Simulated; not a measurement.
**C: a line through a two-coordinate scan**

Aim: follow the energy of C (P6_3/mmc, No. 194; 4 atoms in the cell) along one coordinate, amplitude of mode 10 (1296 cm⁻¹), with the other held at amplitude of mode 4 (531 cm⁻¹) = −0.060 Å.

A COD entry behind a cell of this session may itself be a prediction, so a difference from it is no test against experiment.

Program: an electronic-structure code. Level of theory: DFT LDA, scalar-relativistic, plane waves, PAW. These are calculated values, not measurements.

22 further runs of the same task are left out: 22 set aside as unsound or not needed.

## 1. The structure to begin with

Symmetry: P6_3/mmc, No. 194, hexagonal system. Conventional cell: a = 2.483 Å, b = 2.483 Å, c = 4.136 Å, α = 90.00°, β = 90.00°, γ = 120.00°. Around C (site symmetry 3m) lie 4 C at 1.52 to 1.55 Å.

As a file:

```xyz
4
Lattice="2.4831 0.0000 0.0000 -1.2416 2.1504 0.0000 0.0000 0.0000 4.1359" Properties=species:S:1:pos:R:3 pbc="T T T"
C     0.0000    1.4336    0.2598
C     1.2416    0.7168    2.3278
C     0.0000    1.4336    1.8081
C     1.2416    0.7168    3.8761
```

It is the result of an earlier relaxation at this level (volume 5.52 Å³/atom; gap on the mesh: 3.03 eV).

## 2. The scan

The energy is mapped over two normal modes frozen in (zone-centre modes of the cell shown).

First coordinate, amplitude of mode 4 (531 cm⁻¹), largest displacement: 11 values from −0.060 Å. Second coordinate, amplitude of mode 10 (1296 cm⁻¹), largest displacement: 11 values from −0.060 Å.

Nothing else is relaxed (the cell and all other modes fixed). Energies count from the relaxed high-symmetry cell. Points are written as (first, second).

The modes come from a phonon run on the reference cell, made beforehand.

The patterns, per unit of each coordinate (Å):

```
atom      x1     y1     z1     x2     y2      z2
  C1   1.000  0.000  0.000  0.000  0.000   1.000
  C2  -1.000  0.000  0.000  0.000  0.000   1.000
  C3  -1.000  0.000  0.000  0.000  0.000  -1.000
  C4   1.000  0.000  0.000  0.000  0.000  -1.000
```

## 3. Grid point (−0.060 Å, −0.060 Å)

input.yaml

```yaml
crystal:
  lattice:
    - [2.4831064202, 0.0, 0.0]
    - [-1.2415532101, 2.1504332402, 0.0]
    - [0.0, 0.0, 4.1359115932]
  atoms:
    - { symbol: C, position: [0.3091700516, 0.6666666667, 0.0483185509] }
    - { symbol: C, position: [0.6908299484, 0.3333333333, 0.5483185509] }
    - { symbol: C, position: [0.3574966151, 0.6666666667, 0.4516814491] }
    - { symbol: C, position: [0.6425033849, 0.3333333333, 0.9516814491] }
basis:
  ecutwfc: 520.0
kpoints:
  mp_grid: { grid: [12, 12, 6] }
hamiltonian:
  xc: lda
  pseudopotentials: { kind: paw, paw: { folder: soft_1 } }
scf:
  occupations: { method: gaussian, width: 0.05 }
output:
  forces: true
  stress: true
  eigenvalues: true
  write_density: true
  write_potential: true
  elf: true
  volumetric_format: npy
```

Command:

```
dft run input.yaml --threads 1 --pin off --max-ram 2048MiB --backend cpu --events-out ev --progress --plain --runs-dir out
```

Log (excerpt; [...] marks lines left out):

```text
Warning: <dir> the record states the generating functional pbe (its physics header spells it `PBE`), which answers neither for hamiltonian.xc's functional nor for the lda family's — results may be inconsistent (PPs are generated against a specific XC)
Warning: RAYON_NUM_THREADS=1 ignored (pool sized by the plan → 1); use --threads N
[...]
Pseudopotentials: kind: paw
Pseudopotential: C, paw, valence charge 4, recommended cutoff 420 eV (normal), <dir>
Functional definition: SPW92
[...]
Crystal: 4 atoms, lattice volume = 22.085 Å³
Basis set: ecut = 520 eV, 585 PW (Γ)
Bands: 12, of which v1, the nominal top of the filled ones, is band 8 counted from 1 (7 counted from 0)
Symmetry: 4 space group operations
Space group: C2221 (ITA 20), of the structure as read, at distance tolerance 2.8e-5 Å
k-points: 172 of 864 (time reversal used)
[...]
SCF iter   1: F=—  HF=-972.845065 eV  |F-HF|=—  |Δ(HF+E_count)|=         —  Δρ=1.48e-1  dr2=3.43e0  ethr=3.10e-3  ⟨swp⟩=5.5  Hψ=11448  notcnv=0
[...]
SCF iter   6: F=-971.352528 eV  HF=-971.352528 eV  |F-HF|=3.61e-10  |Δ(HF+E_count)|=   1.21e-8  Δρ=2.03e-6  dr2=5.75e-10  ethr=1.60e-10  ⟨swp⟩=6.1  Hψ=12197  notcnv=0
[...]
SCF converged after 6 iterations
Free energy (F): -971.352528 eV
[...]
E sigma→0 (E₀):  -971.352528 eV
Fermi energy:    16.474080 eV
[...]
--- Forces (eV/Å), atoms counted from 1 ---
  atom   1  C      0.67526124     0.01483157     3.40088896
  atom   2  C     -0.67526124    -0.01483157     3.40088896
  atom   3  C     -0.67526124     0.01483157    -3.40088896
  atom   4  C      0.67526124    -0.01483157    -3.40088896
[...]
--- Stress (GPa, compression-positive) ---
        4.087874       0.000000       0.000000
        0.000000       5.282669       0.000000
        0.000000       0.000000       9.746242
  P = ⅓ Tr σ = 6.3723 GPa (63.723 kbar)
--- Band table (eV; the first three rows and the last of 172) ---
  k-point 0: bands = ["-8.1832", "-2.6761", "0.5242", "10.3622", "10.3841", "12.7918", "12.8513", "15.5442", "17.4039", "19.5005", "19.5248", "22.4345"]
[...]
```

Wall time 8.2 s (1 thread of Arm Neoverse V1, shared host); peak memory 0.33 GiB.

Axes a, b and c in the maps are those of this run's conventional cell (a, b, c = 2.483, 4.301, 4.136 Å).

Density in a lattice plane of the grid's cell (edges 4.30 and 4.14 Å, at 0.024 of the third edge), which holds C.

Ten even steps from '0' (0.08 e/Å³) to '9' (1.90 e/Å³):
```
001235677777789889864210
000123444444568888753100
000011222222346787642100
000000111111234666431000
000000000001124565421000
000000111111234676431000
000011222222346787642100
000123444444578888753100
001135677777799988864210
001246899999999999864210
001246888999777777653110
000135788887544444432100
000124678764322222211000
000013467643211111100000
000012456542110000000000
000013466643211111100000
000124678764322222211000
000135788886544444432100
001246898898777777653210
001246899999899999864210
```
Columns run along the first of these edges and rows up along the second, over one cell in 24 and 20 even steps from the bottom left corner. Atoms in the plane (fractional): C at (0.33, 0.05), C at (0.67, 0.55), C at (0.33, 0.45), C at (0.67, 0.95).

ELF in the same plane.

Ten even steps from '0' (0.02) to '9' (0.94):
```
001467654579985101455410
001245655567875212455310
000123343345666656654200
000011111112467888764100
000000000001368999863100
000001111112467888764100
000123333345666555654200
001245555578875212454310
001356643479985101355310
001466421269996212466410
001355310158997434665310
001345421257887555554210
000245655566654333332100
000146789876421111110000
000136899986310000000000
000146788876421111111000
000245665666654334332100
001355421257876555654210
001455410158997545675410
002466531269996213566420
```
Columns run along the first of these edges and rows up along the second, over one cell in 24 and 20 even steps from the bottom left corner. Atoms in the plane (fractional): C at (0.33, 0.05), C at (0.67, 0.55), C at (0.33, 0.45), C at (0.67, 0.95).

Both are smooth fields of the valence electrons: close to the nuclei they are not physical.

Maxima of ELF outside the ion cores: 0.94 on the C–C line, 0.7 Å from C.

On the map this point reads 0.538 eV.

## 4. Point (−0.060 Å, −0.048 Å)

input.yaml

```yaml
crystal:
  lattice:
    - [2.4831064202, 0.0, 0.0]
    - [-1.2415532101, 2.1504332402, 0.0]
    - [0.0, 0.0, 4.1359115932]
  atoms:
    - { symbol: C, position: [0.3091700516, 0.6666666667, 0.0512199669] }
    - { symbol: C, position: [0.6908299484, 0.3333333333, 0.5512199669] }
    - { symbol: C, position: [0.3574966151, 0.6666666667, 0.4487800331] }
    - { symbol: C, position: [0.6425033849, 0.3333333333, 0.9487800331] }
basis:
  ecutwfc: 520.0
kpoints:
  mp_grid: { grid: [12, 12, 6] }
hamiltonian:
  xc: lda
  pseudopotentials: { kind: paw, paw: { folder: soft_1 } }
scf:
  occupations: { method: gaussian, width: 0.05 }
output:
  forces: true
  stress: true
  eigenvalues: true
```

Command:

```
dft run input.yaml --threads 1 --pin off --max-ram 2048MiB --backend cpu --events-out ev --progress --plain --runs-dir out
```

Log (excerpt; [...] marks lines left out):

```text
[...]
SCF converged after 6 iterations
Free energy (F): -971.503574 eV
[...]
E sigma→0 (E₀):  -971.503574 eV
Fermi energy:    16.424353 eV
[...]
--- Forces (eV/Å), atoms counted from 1 ---
  atom   1  C      0.70206632     0.01548701     2.87920739
  atom   2  C     -0.70206632    -0.01548701     2.87920739
  atom   3  C     -0.70206632     0.01548701    -2.87920739
  atom   4  C      0.70206632    -0.01548701    -2.87920739
[...]
--- Stress (GPa, compression-positive) ---
        3.028256       0.000000       0.000000
        0.000000       4.268964       0.000000
        0.000000       0.000000       6.226518
  P = ⅓ Tr σ = 4.5079 GPa (45.079 kbar)
--- Band table (eV; the first three rows and the last of 172) ---
  k-point 0: bands = ["-8.1709", "-2.6179", "0.4187", "10.4447", "10.4669", "12.9742", "13.0367", "15.1179", "17.7308", "19.3998", "19.4234", "22.4614"]
[...]
```

It took 5.6 s on 1 thread of Arm Neoverse V1, shared host; peak memory 0.32 GiB.

Energy on the map's scale: 0.387 eV.

## 5. Grid point (−0.060 Å, −0.036 Å)

input.yaml

```yaml
crystal:
  lattice:
    - [2.4831064202, 0.0, 0.0]
    - [-1.2415532101, 2.1504332402, 0.0]
    - [0.0, 0.0, 4.1359115932]
  atoms:
    - { symbol: C, position: [0.3091700516, 0.6666666667, 0.0541213829] }
    - { symbol: C, position: [0.6908299484, 0.3333333333, 0.5541213829] }
    - { symbol: C, position: [0.3574966151, 0.6666666667, 0.4458786171] }
    - { symbol: C, position: [0.6425033849, 0.3333333333, 0.9458786171] }
basis:
  ecutwfc: 520.0
kpoints:
  mp_grid: { grid: [12, 12, 6] }
hamiltonian:
  xc: lda
  pseudopotentials: { kind: paw, paw: { folder: soft_1 } }
scf:
  occupations: { method: gaussian, width: 0.05 }
output:
  forces: true
  stress: true
  eigenvalues: true
```

Command:

```
dft run input.yaml --threads 1 --pin off --max-ram 2048MiB --backend cpu --events-out ev --progress --plain --runs-dir out
```

Log (excerpt; [...] marks lines left out):

```text
[...]
SCF converged after 6 iterations
Free energy (F): -971.627651 eV
[...]
E sigma→0 (E₀):  -971.627651 eV
Fermi energy:    16.185968 eV
[...]
--- Forces (eV/Å), atoms counted from 1 ---
  atom   1  C      0.72358135     0.01618848     2.27737042
  atom   2  C     -0.72358135    -0.01618848     2.27737042
  atom   3  C     -0.72358135     0.01618848    -2.27737042
  atom   4  C      0.72358135    -0.01618848    -2.27737042
[...]
--- Stress (GPa, compression-positive) ---
        1.954914       0.000000       0.000000
        0.000000       3.229370       0.000000
        0.000000       0.000000       3.441861
  P = ⅓ Tr σ = 2.8754 GPa (28.754 kbar)
--- Band table (eV; the first three rows and the last of 172) ---
  k-point 0: bands = ["-8.1595", "-2.5564", "0.3035", "10.5258", "10.5485", "13.1639", "13.2297", "14.6924", "18.0747", "19.2898", "19.3128", "22.4920"]
[...]
```

Run time: 5.5 s. Hardware: 1 thread of Arm Neoverse V1, shared host; peak memory 0.32 GiB.

On the map this point reads 0.263 eV.

## 6. The run at (−0.060 Å, −0.024 Å)

input.yaml

```yaml
crystal:
  lattice:
    - [2.4831064202, 0.0, 0.0]
    - [-1.2415532101, 2.1504332402, 0.0]
    - [0.0, 0.0, 4.1359115932]
  atoms:
    - { symbol: C, position: [0.3091700516, 0.6666666667, 0.0570227988] }
    - { symbol: C, position: [0.6908299484, 0.3333333333, 0.5570227988] }
    - { symbol: C, position: [0.3574966151, 0.6666666667, 0.4429772012] }
    - { symbol: C, position: [0.6425033849, 0.3333333333, 0.9429772012] }
basis:
  ecutwfc: 520.0
kpoints:
  mp_grid: { grid: [12, 12, 6] }
hamiltonian:
  xc: lda
  pseudopotentials: { kind: paw, paw: { folder: soft_1 } }
scf:
  occupations: { method: gaussian, width: 0.05 }
output:
  forces: true
  stress: true
  eigenvalues: true
```

Command:

```
dft run input.yaml --threads 1 --pin off --max-ram 2048MiB --backend cpu --events-out ev --progress --plain --runs-dir out
```

Log (excerpt; [...] marks lines left out):

```text
Warning: <dir> the record states the generating functional pbe (its physics header spells it `PBE`), which answers neither for hamiltonian.xc's functional nor for the lda family's — results may be inconsistent (PPs are generated against a specific XC)
Warning: RAYON_NUM_THREADS=1 ignored (pool sized by the plan → 1); use --threads N
[...]
[... 3 set-up lines as earlier in the session ...]
[...]
Crystal: 4 atoms, lattice volume = 22.085 Å³
Basis set: ecut = 520 eV, 585 PW (Γ)
Bands: 12, of which v1, the nominal top of the filled ones, is band 8 counted from 1 (7 counted from 0)
[... 2 set-up lines as earlier in the session ...]
k-points: 172 of 864 (time reversal used)
[...]
SCF iter   1: F=—  HF=-973.181521 eV  |F-HF|=—  |Δ(HF+E_count)|=         —  Δρ=1.47e-1  dr2=3.37e0  ethr=3.10e-3  ⟨swp⟩=5.5  Hψ=11325  notcnv=0
[...]
SCF iter   6: F=-971.720939 eV  HF=-971.720939 eV  |F-HF|=1.65e-10  |Δ(HF+E_count)|=   1.49e-8  Δρ=1.33e-6  dr2=2.57e-10  ethr=1.61e-10  ⟨swp⟩=2.5  Hψ=7457  notcnv=0
[...]
SCF converged after 6 iterations
Free energy (F): -971.720939 eV
[...]
E sigma→0 (E₀):  -971.720939 eV
Fermi energy:    15.839618 eV
[...]
--- Forces (eV/Å), atoms counted from 1 ---
  atom   1  C      0.73936030     0.01691284     1.59658701
  atom   2  C     -0.73936030    -0.01691284     1.59658701
  atom   3  C     -0.73936030     0.01691284    -1.59658701
  atom   4  C      0.73936030    -0.01691284    -1.59658701
[...]
--- Stress (GPa, compression-positive) ---
        0.917709       0.000000       0.000000
        0.000000       2.213298       0.000000
        0.000000       0.000000       1.416710
  P = ⅓ Tr σ = 1.5159 GPa (15.159 kbar)
--- Band table (eV; the first three rows and the last of 172) ---
  k-point 0: bands = ["-8.1493", "-2.4918", "0.1785", "10.6048", "10.6278", "13.3604", "13.4298", "14.2683", "18.4352", "19.1703", "19.1925", "22.5264"]
[...]
```

Run time: 5.7 s. Hardware: 1 thread of Arm Neoverse V1, shared host; peak memory 0.32 GiB.

That is 0.169 eV from the zero.

## 7. Point (−0.060 Å, −0.012 Å)

input.yaml

```yaml
crystal:
  lattice:
    - [2.4831064202, 0.0, 0.0]
    - [-1.2415532101, 2.1504332402, 0.0]
    - [0.0, 0.0, 4.1359115932]
  atoms:
    - { symbol: C, position: [0.3091700516, 0.6666666667, 0.0599242148] }
    - { symbol: C, position: [0.6908299484, 0.3333333333, 0.5599242148] }
    - { symbol: C, position: [0.3574966151, 0.6666666667, 0.4400757852] }
    - { symbol: C, position: [0.6425033849, 0.3333333333, 0.9400757852] }
basis:
  ecutwfc: 520.0
kpoints:
  mp_grid: { grid: [12, 12, 6] }
hamiltonian:
  xc: lda
  pseudopotentials: { kind: paw, paw: { folder: soft_1 } }
scf:
  occupations: { method: gaussian, width: 0.05 }
output:
  forces: true
  stress: true
  eigenvalues: true
```

Command:

```
dft run input.yaml --threads 1 --pin off --max-ram 2048MiB --backend cpu --events-out ev --progress --plain --runs-dir out
```

Log (excerpt; [...] marks lines left out):

```text
Warning: <dir> the record states the generating functional pbe (its physics header spells it `PBE`), which answers neither for hamiltonian.xc's functional nor for the lda family's — results may be inconsistent (PPs are generated against a specific XC)
Warning: RAYON_NUM_THREADS=1 ignored (pool sized by the plan → 1); use --threads N
[...]
[... 3 set-up lines as earlier in the session ...]
[...]
Crystal: 4 atoms, lattice volume = 22.085 Å³
Basis set: ecut = 520 eV, 585 PW (Γ)
Bands: 12, of which v1, the nominal top of the filled ones, is band 8 counted from 1 (7 counted from 0)
[... 2 set-up lines as earlier in the session ...]
k-points: 172 of 864 (time reversal used)
[...]
SCF iter   1: F=—  HF=-973.231683 eV  |F-HF|=—  |Δ(HF+E_count)|=         —  Δρ=1.46e-1  dr2=3.35e0  ethr=3.10e-3  ⟨swp⟩=5.4  Hψ=11325  notcnv=0
[...]
SCF iter   6: F=-971.779685 eV  HF=-971.779685 eV  |F-HF|=5.70e-10  |Δ(HF+E_count)|=   2.76e-9  Δρ=3.89e-6  dr2=1.31e-9  ethr=4.41e-10  ⟨swp⟩=2.8  Hψ=6681  notcnv=0
[...]
SCF converged after 6 iterations
Free energy (F): -971.779685 eV
[...]
E sigma→0 (E₀):  -971.779685 eV
Fermi energy:    15.489892 eV
[...]
--- Forces (eV/Å), atoms counted from 1 ---
  atom   1  C      0.74892813     0.01763675     0.83832775
  atom   2  C     -0.74892813    -0.01763675     0.83832775
  atom   3  C     -0.74892813     0.01763675    -0.83832775
  atom   4  C      0.74892813    -0.01763675    -0.83832775
[...]
--- Stress (GPa, compression-positive) ---
       -0.034343      -0.000000       0.000000
       -0.000000       1.269234       0.000000
        0.000000       0.000000       0.183030
  P = ⅓ Tr σ = 0.4726 GPa (4.726 kbar)
--- Band table (eV; the first three rows and the last of 172) ---
  k-point 0: bands = ["-8.1405", "-2.4243", "0.0436", "10.6805", "10.7039", "13.5630", "13.6364", "13.8464", "18.8118", "19.0407", "19.0624", "22.5647"]
[...]
```

Wall time 6.3 s (1 thread of Arm Neoverse V1, shared host); peak memory 0.32 GiB.

That is 0.110 eV from the zero.

## 8. The run at (−0.060 Å, 0.000 Å)

input.yaml

```yaml
crystal:
  lattice:
    - [2.4831064202, 0.0, 0.0]
    - [-1.2415532101, 2.1504332402, 0.0]
    - [0.0, 0.0, 4.1359115932]
  atoms:
    - { symbol: C, position: [0.3091700516, 0.6666666667, 0.0628256308] }
    - { symbol: C, position: [0.6908299484, 0.3333333333, 0.5628256308] }
    - { symbol: C, position: [0.3574966151, 0.6666666667, 0.4371743692] }
    - { symbol: C, position: [0.6425033849, 0.3333333333, 0.9371743692] }
basis:
  ecutwfc: 520.0
kpoints:
  mp_grid: { grid: [12, 12, 6] }
hamiltonian:
  xc: lda
  pseudopotentials: { kind: paw, paw: { folder: soft_1 } }
scf:
  occupations: { method: gaussian, width: 0.05 }
output:
  forces: true
  stress: true
  eigenvalues: true
```

Command:

```
dft run input.yaml --threads 1 --pin off --max-ram 2048MiB --backend cpu --events-out ev --progress --plain --runs-dir out
```

Log (excerpt; [...] marks lines left out):

```text
Warning: <dir> the record states the generating functional pbe (its physics header spells it `PBE`), which answers neither for hamiltonian.xc's functional nor for the lda family's — results may be inconsistent (PPs are generated against a specific XC)
Warning: RAYON_NUM_THREADS=1 ignored (pool sized by the plan → 1); use --threads N
[...]
[... 3 set-up lines as earlier in the session ...]
[...]
Crystal: 4 atoms, lattice volume = 22.085 Å³
Basis set: ecut = 520 eV, 585 PW (Γ)
Bands: 12, of which v1, the nominal top of the filled ones, is band 8 counted from 1 (7 counted from 0)
[... 2 set-up lines as earlier in the session ...]
k-points: 172 of 864 (time reversal used)
[...]
SCF iter   1: F=—  HF=-973.245008 eV  |F-HF|=—  |Δ(HF+E_count)|=         —  Δρ=1.46e-1  dr2=3.34e0  ethr=3.10e-3  ⟨swp⟩=5.5  Hψ=11370  notcnv=0
[...]
SCF iter   6: F=-971.800205 eV  HF=-971.800205 eV  |F-HF|=4.92e-10  |Δ(HF+E_count)|=   2.36e-9  Δρ=4.37e-6  dr2=1.36e-9  ethr=4.67e-10  ⟨swp⟩=2.7  Hψ=6577  notcnv=0
[...]
SCF converged after 6 iterations
Free energy (F): -971.800205 eV
[...]
E sigma→0 (E₀):  -971.800205 eV
Fermi energy:    15.348477 eV
[...]
--- Forces (eV/Å), atoms counted from 1 ---
  atom   1  C      0.75177752     0.01834603     0.00412980
  atom   2  C     -0.75177752    -0.01834603     0.00412980
  atom   3  C     -0.75177752     0.01834603    -0.00412980
  atom   4  C      0.75177752    -0.01834603    -0.00412980
[...]
--- Stress (GPa, compression-positive) ---
       -0.854667      -0.000000       0.000000
       -0.000000       0.442960      -0.000000
        0.000000      -0.000000      -0.216322
  P = ⅓ Tr σ = -0.2093 GPa (-2.093 kbar)
--- Band table (eV; the first three rows and the last of 172) ---
  k-point 0: bands = ["-8.1336", "-2.3540", "-0.1010", "10.7520", "10.7758", "13.4273", "13.7713", "13.8492", "18.9006", "18.9219", "19.2042", "22.6070"]
[...]
```

Wall time 6.3 s (1 thread of Arm Neoverse V1, shared host); peak memory 0.32 GiB.

On the map this point reads 0.090 eV.

## 9. Point (−0.060 Å, 0.012 Å)

input.yaml

```yaml
crystal:
  lattice:
    - [2.4831064202, 0.0, 0.0]
    - [-1.2415532101, 2.1504332402, 0.0]
    - [0.0, 0.0, 4.1359115932]
  atoms:
    - { symbol: C, position: [0.3091700516, 0.6666666667, 0.0657270468] }
    - { symbol: C, position: [0.6908299484, 0.3333333333, 0.5657270468] }
    - { symbol: C, position: [0.3574966151, 0.6666666667, 0.4342729532] }
    - { symbol: C, position: [0.6425033849, 0.3333333333, 0.9342729532] }
basis:
  ecutwfc: 520.0
kpoints:
  mp_grid: { grid: [12, 12, 6] }
hamiltonian:
  xc: lda
  pseudopotentials: { kind: paw, paw: { folder: soft_1 } }
scf:
  occupations: { method: gaussian, width: 0.05 }
output:
  forces: true
  stress: true
  eigenvalues: true
```

Command:

```
dft run input.yaml --threads 1 --pin off --max-ram 2048MiB --backend cpu --events-out ev --progress --plain --runs-dir out
```

Log (excerpt; [...] marks lines left out):

```text
[...]
SCF converged after 6 iterations
Free energy (F): -971.778889 eV
[...]
E sigma→0 (E₀):  -971.778889 eV
Fermi energy:    15.311228 eV
[...]
--- Forces (eV/Å), atoms counted from 1 ---
  atom   1  C      0.74734312     0.01901670    -0.90462817
  atom   2  C     -0.74734312    -0.01901670    -0.90462817
  atom   3  C     -0.74734312     0.01901670     0.90462817
  atom   4  C      0.74734312    -0.01901670     0.90462817
[...]
--- Stress (GPa, compression-positive) ---
       -1.500972      -0.000000       0.000000
       -0.000000      -0.224041      -0.000000
        0.000000      -0.000000       0.275739
  P = ⅓ Tr σ = -0.4831 GPa (-4.831 kbar)
--- Band table (eV; the first three rows and the last of 172) ---
  k-point 0: bands = ["-8.1287", "-2.2814", "-0.2554", "10.8183", "10.8426", "13.0114", "13.9848", "14.0677", "18.7499", "18.7708", "19.6116", "22.6530"]
[...]
```

Run time: 6.3 s. Hardware: 1 thread of Arm Neoverse V1, shared host; peak memory 0.32 GiB.

On the map this point reads 0.111 eV.

(Continued in part 2 of 2.)
